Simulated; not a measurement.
# SrFeO3 (Pm-3m): seeking the equilibrium cell, part 2 of 2

Aim: the volume at which the pressure of SrFeO3 (Pm-3m) vanishes.

DFT PBE, scalar-relativistic, plane waves, PAW. The steps go on from the part before.

**4. Next volume, run 3**

Contents of input.yaml:

```yaml
crystal:
  lattice:
    - [3.8496237491, 0.0, 0.0]
    - [0.0, 3.8496237491, 0.0]
    - [0.0, 0.0, 3.8496237491]
  atoms:
    - { symbol: Sr, position: [0.0, 0.0, 0.0] }
    - { symbol: Fe, position: [0.5, 0.5, 0.5], spin: 3.08 }
    - { symbol: O, position: [0.0, 0.5, 0.5] }
    - { symbol: O, position: [0.5, 0.0, 0.5] }
    - { symbol: O, position: [0.5, 0.5, 0.0] }
basis:
  ecutwfc: 420
  ecutrho_ratio: 4
kpoints:
  mp_grid: { grid: [8, 8, 8] }
hamiltonian:
  xc: pbe
scf:
  occupations: { method: gaussian, width: 0.05 }
output:
  forces: true
  stress: true
  eigenvalues: true
  populations: true
magnetization:
  spin_polarized: true
```

Command:

```
$ dft run input.yaml --threads 2 --pin off --max-ram 5120MiB --backend cpu --events-out ev --progress --plain --runs-dir out
```

Standard output:

```text
Warning: RAYON_NUM_THREADS=2 ignored (pool sized by the plan → 2); use --threads N
Engine: dft, x86_64-unknown-linux-gnu
Pseudopotentials: kind: paw
Pseudopotential: Sr, paw, valence charge 10, recommended cutoff 420 eV (normal), Sr.paw
Pseudopotential: Fe, paw, valence charge 16, recommended cutoff 420 eV (normal), Fe.paw
Pseudopotential: O, paw, valence charge 6, recommended cutoff 420 eV (normal), O.paw
Functional definition: PBE
  parameter kappa = 0.804
  parameter beta = 0.06672455060314922
  exchange = pbe_x(kappa = kappa, mu = beta*pi^2/3)
  correlation = pbe_c(beta = beta)
Crystal: 5 atoms, lattice volume = 57.050 Å³
Basis set: ecut = 420 eV, 1141 PW (Γ), exchange–correlation on 54×54×54 points (8 copies of the dense FFT grid, shifted against one another)
Bands: 29, of which v1, the nominal top of the filled ones, is band 22 counted from 1 (21 counted from 0)
Symmetry: 48 space group operations
Space group: Pm-3m (ITA 221), of the structure as read, at distance tolerance 3.8e-5 Å
Magnetic group: BNS 221.92 (UNI 1594), of the structure as read, at distance tolerance 3.8e-5 Å
k-points: 35 of 512
Non-local potential: Sr, projectors of the file, l = 0: 3, l = 1: 2, l = 2: 2
Non-local potential: Fe, projectors of the file, l = 0: 3, l = 1: 2, l = 2: 3, l = 3: 1
Non-local potential: O, projectors of the file, l = 0: 2, l = 1: 2, l = 2: 1
PAW form: soft (Blöchl's): semilocal exchange-correlation on the pseudo side does not see the compensation charge
PAW one-centre angular grid: Sr, 110 points (default); XC on 64 Gauss nodes
PAW one-centre angular grid: Fe, 590 points (default); XC on 64 Gauss nodes
PAW one-centre angular grid: O, 110 points (default); XC on 64 Gauss nodes
Initial density: superposition of atomic densities (chi_scale 0.1, normalization cell, long waves kept (reshape's long-wave potential 0.00 eV rms))
Starting moments: Σ|m| = 3.08 μB on 1 of 5 sites
Initial wavefunctions: pseudopotential atomic-orbital guess
Functional: x = pbe(κ = 0.804, μ = 0.2195149727645171), c = pbe(β = 0.06672455060314922)
SCF iter   1: F=—  HF=-9730.045902 eV  |F-HF|=—  |Δ(HF+E_count)|=         —  Δρ=4.72e-2 (↑4.39e-2 ↓4.72e-2)  dr2=1.80e0  dr2_m=6.31e-1  M=3.640 μB ∫|m|=3.696 μB  β_m=0.30  ethr=3.10e-3  ⟨swp⟩=7.5  Hψ=9976  notcnv=0
Mixer restart at iter 1: flushing history
preconditioner: auto → Kerker (q_TF=auto, 2.613 Å⁻¹)  [metal: Δε(μ)=0.015 eV  Ē_g=12.617 eV  σ=0.050 eV  W_gap=0.17  n_scr=18 (ndim 8)  ℏωp=28.7 eV  f_vac=0.000  D(μ)=1.80/eV (n_scr^D=18)]
spin=Collinear: Kerker preconditioning applied to the charge; magnetization (m = ρ↑ − ρ↓) channel mixes plain (no charge-response kernel on spin).
SCF iter   2: F=—  HF=-9729.795665 eV  |F-HF|=—  |Δ(HF+E_count)|=   2.50e-1  Δρ=3.34e-2 (↑3.17e-2 ↓3.34e-2)  dr2=1.10e0  dr2_m=3.19e-1  M=3.641 μB ∫|m|=3.700 μB  β_m=0.65  ethr=3.10e-3  ⟨swp⟩=2.1  Hψ=2913  notcnv=0  defer=151
SCF iter   3: F=—  HF=-9729.538878 eV  |F-HF|=—  |Δ(HF+E_count)|=   2.57e-1  Δρ=9.08e-3 (↑4.93e-3 ↓9.08e-3)  dr2=8.54e-2  dr2_m=1.17e-2  M=3.641 μB ∫|m|=3.705 μB  β_m=0.75  ethr=2.49e-3  ⟨swp⟩=2.7  Hψ=3735  notcnv=0  defer=158
SCF iter   4: F=—  HF=-9729.557813 eV  |F-HF|=—  |Δ(HF+E_count)|=         —  Δρ=5.21e-3 (↑5.21e-3 ↓3.72e-3)  dr2=2.08e-2  dr2_m=6.22e-3  M=3.641 μB ∫|m|=3.699 μB  β_m=0.75  ethr=1.94e-4  ⟨swp⟩=3.5  Hψ=4070  notcnv=0  defer=155
Mixer restart at iter 4: flushing history
SCF iter   5: F=—  HF=-9729.556526 eV  |F-HF|=—  |Δ(HF+E_count)|=   1.29e-3  Δρ=3.89e-3 (↑1.74e-3 ↓3.89e-3)  dr2=1.35e-2  dr2_m=1.60e-3  M=3.641 μB ∫|m|=3.697 μB  β_m=0.88  ethr=4.73e-5  ⟨swp⟩=2.6  Hψ=3640  notcnv=0  defer=155
SCF iter   6: F=—  HF=-9729.557310 eV  |F-HF|=—  |Δ(HF+E_count)|=   7.84e-4  Δρ=2.53e-3 (↑2.53e-3 ↓1.24e-3)  dr2=4.98e-3  dr2_m=2.95e-4  M=3.641 μB ∫|m|=3.696 μB  β_m=0.83  ethr=3.08e-5  ⟨swp⟩=2.0  Hψ=3881  notcnv=0  defer=155
SCF iter   7: F=—  HF=-9729.556499 eV  |F-HF|=—  |Δ(HF+E_count)|=   8.11e-4  Δρ=5.75e-4 (↑2.58e-4 ↓5.75e-4)  dr2=2.53e-4  dr2_m=2.18e-5  M=3.641 μB ∫|m|=3.696 μB  β_m=0.92  ethr=1.13e-5  ⟨swp⟩=2.1  Hψ=3558  notcnv=0  defer=155
SCF iter   8: F=—  HF=-9729.556698 eV  |F-HF|=—  |Δ(HF+E_count)|=   1.99e-4  Δρ=3.04e-4 (↑1.62e-4 ↓3.04e-4)  dr2=1.17e-4  dr2_m=4.48e-6  M=3.641 μB ∫|m|=3.696 μB  β_m=0.96  ethr=5.76e-7  ⟨swp⟩=2.3  Hψ=3194  notcnv=0  defer=155
SCF iter   9: F=—  HF=-9729.556681 eV  |F-HF|=—  |Δ(HF+E_count)|=   1.67e-5  Δρ=1.07e-4 (↑7.67e-5 ↓1.07e-4)  dr2=1.06e-5  dr2_m=5.29e-7  M=3.641 μB ∫|m|=3.696 μB  β_m=0.95  ethr=2.65e-7  ⟨swp⟩=2.0  Hψ=3453  notcnv=0  defer=155
SCF iter  10: F=—  HF=-9729.557171 eV  |F-HF|=—  |Δ(HF+E_count)|=   4.90e-4  Δρ=3.12e-5 (↑1.65e-5 ↓3.12e-5)  dr2=6.39e-7  dr2_m=8.44e-8  M=3.641 μB ∫|m|=3.696 μB  β_m=0.92  ethr=2.41e-8  ⟨swp⟩=2.0  Hψ=3524  notcnv=0  defer=155
SCF iter  11: F=—  HF=-9729.557171 eV  |F-HF|=—  |Δ(HF+E_count)|=   2.34e-7  Δρ=5.49e-6 (↑3.84e-6 ↓5.49e-6)  dr2=1.66e-8  dr2_m=2.53e-9  M=3.641 μB ∫|m|=3.696 μB  β_m=0.96  ethr=1.45e-9  ⟨swp⟩=2.1  Hψ=3168  notcnv=0  defer=155
SCF iter  12: F=-9729.557171 eV  HF=-9729.557171 eV  |F-HF|=2.49e-9  |Δ(HF+E_count)|=   2.32e-8  Δρ=1.62e-6 (↑7.77e-7 ↓1.62e-6)  dr2=3.44e-9  dr2_m=1.15e-10  M=3.641 μB ∫|m|=3.696 μB  ethr=3.76e-11  ⟨swp⟩=8.7  Hψ=8749  notcnv=0
SCF 1 converged in 12 iterations: F = -9729.557171 eV  dr2 = 3.44e-9
the search or the solves at the SCF's close seem to have found levels that the self-consistency loop had missed (the run counts 1). By its estimate they hold under 1e-12 electrons; where the run keeps them, the occupations were computed again with them
SCF converged after 12 iterations
Magnetization: 3.6406 μB (23.8203 up, 20.1797 down)
Absolute magnetization: 3.7003 μB (∫|ρ↑−ρ↓|, with the PAW one-centre terms)
Spin contamination: 0.0517 ħ² per cell (⟨S²⟩ above its minimum at these occupations)
Per-site moments (μB) at R_I (Å): [(0.00905978608720074, 1.1228642114272236), (2.8001896033412526, 0.793984898251875), (0.16558629109889228, 0.793984898251875), (0.16558629109889242, 0.793984898251875), (0.1655862910988921, 0.793984898251875)]
Free energy (F): -9729.557171 eV
Harris-Foulkes:  -9729.557171 eV  (|F-HF|=2.49e-9)
Internal energy: -9729.554975 eV  (E = F + TS)
E sigma→0 (E₀):  -9729.556073 eV
Entropy (-TS):   -0.002196 eV (-0.439 meV/atom)
Fermi energy:    10.708248 eV
--- Per-component energies (eV) ---
  E_band       = -361.986718
  E_kinetic    = 1113.141123
  E_local      = -4375.607356  (includes V_loc(G=0)·N_el)
  E_nonlocal   = 563.452320
  E_hartree    = 1685.479994
  E_xc         = -512.765070
  E_vxc        = -596.639444  (∫ρ·V_xc dr)
  E_paw        = -4530.220275  (= ΣΔE_a)
  E_vpaw       = -437.299322  (= ΣTr[D̂ρ^β])
  E_aug_tail   = 0.008835  (compensation charges beyond the density's cutoff)
  E_ewald      = -3673.044547
  E_smearing   = -0.002196  (= −TS)
  E_closure    = 0.000000  (closes the sum)
  Σ components = -9729.557171   (vs F -9729.557171, Δ=0.00e0)
--- Forces (eV/Å), atoms counted from 1 ---
  atom   1  Sr    -0.00000000     0.00000000     0.00000000
  atom   2  Fe     0.00000000    -0.00000000    -0.00000000
  atom   3  O      0.00000000     0.00000000    -0.00000000
  atom   4  O     -0.00000000    -0.00000000    -0.00000000
  atom   5  O      0.00000000    -0.00000000     0.00000000
  max |Σ_I F_I| component: 2.02e-28 eV/Å
--- Stress (GPa, compression-positive) ---
        0.002935       0.000000       0.000000
        0.000000       0.002935       0.000000
        0.000000       0.000000       0.002935
  P = ⅓ Tr σ = 0.0029 GPa (0.029 kbar)
--- Band table (eV; the first three rows and the last of 70) ---
  k-point 0 ↑: bands = ["-79.5043", "-45.4819", "-45.4819", "-45.4819", "-22.2056", "-7.9595", "-6.4870", "-6.4870", "-4.2156", "-4.2156", "-4.2156", "6.2311", "6.2311", "6.2311", "7.0479", "7.0479", "7.0479", "8.5117", "8.5117", "8.8059", "8.8059", "8.8059", "9.5504", "9.5504", "9.5504", "15.8729", "15.8729", "16.7631", "18.5226"]
  k-point 1 ↑: bands = ["-79.5043", "-45.4822", "-45.4819", "-45.4819", "-22.2012", "-7.9504", "-6.5455", "-6.4810", "-4.2057", "-4.2057", "-4.1205", "5.8219", "6.2051", "6.2051", "6.9293", "6.9293", "7.0514", "8.3531", "8.5095", "8.6775", "8.8892", "8.8892", "9.5564", "9.5564", "9.9031", "16.1364", "16.1466", "17.1317", "18.5459"]
  k-point 2 ↑: bands = ["-79.5043", "-45.4828", "-45.4818", "-45.4818", "-22.1907", "-7.9461", "-6.6396", "-6.4662", "-4.1814", "-4.1814", "-3.9186", "5.0614", "6.1517", "6.1517", "6.6699", "6.6699", "7.0598", "7.9709", "8.3750", "8.5220", "9.0105", "9.0105", "9.6204", "9.6204", "10.5496", "16.8056", "16.8315", "18.1172", "18.6043"]
  k-point 34 ↓: bands = ["-75.9083", "-41.9820", "-41.9820", "-41.9820", "-22.1203", "-6.3351", "-6.3351", "-6.3351", "-4.4969", "-4.4969", "-4.4969", "4.0158", "5.6160", "5.6160", "6.5256", "6.5256", "6.5256", "10.3980", "10.3980", "10.3980", "12.1933", "12.1933", "12.1933", "15.1829", "15.1829", "17.5141", "17.5141", "17.5141", "20.3958"]
--- Löwdin populations: 5 sites ---
  site symbol       q [e]    m [muB]
     0     Sr      8.2895     0.0122
     1     Fe     14.7000     2.8636
     2      O      6.8868     0.2470
     3      O      6.8868     0.2470
     4      O      6.8868     0.2470
  spilling = 0.007958 (of n_electrons = 44.000000)
```

It took 6.1 s on 2 threads of Intel Xeon Platinum 8259CL at 2.50GHz (Skylake/Cascade Lake), shared host; peak memory 0.47 GiB.

This gives: volume 11.410 Å³/atom, pressure 0.00 GPa, a metal on this mesh, moments in the atoms' spheres Fe 2.80; O 0.17 μB.

**5. The runs together**

| run | functional | volume (Å³/atom) | pressure (GPa) | energy from the first of its functional (meV/atom) | k mesh |
| --- | --- | --- | --- | --- | --- |
| 1 | PBE | 11.226 | 2.66 | 0.0 | 8×8×8 |
| 2 | PBE | 11.425 | -0.20 | -1.5 | 8×8×8 |
| 3 | PBE | 11.410 | 0.00 | -1.5 | 8×8×8 |

**6. What came out**

The summary covers parts 1 to 2. Changes of volume or cell count from the first structure of part 1.

```
              quantity                                                                      value
                volume                                                             11.410 Å³/atom
              pressure                                                                   0.00 GPa
     conventional cell  a = 3.850 Å, b = 3.850 Å, c = 3.850 Å, α = 90.00°, β = 90.00°, γ = 90.00°
       gap on the mesh                                                               none (metal)
moments in the spheres                                                         Fe 2.80; O 0.17 μB
```

**Reading.** The volume went from 11.23 to 11.41 Å³/atom (+1.6 %), where 0.00 GPa is left. Only the order of the starting moments is followed; others weren't tried in this session.
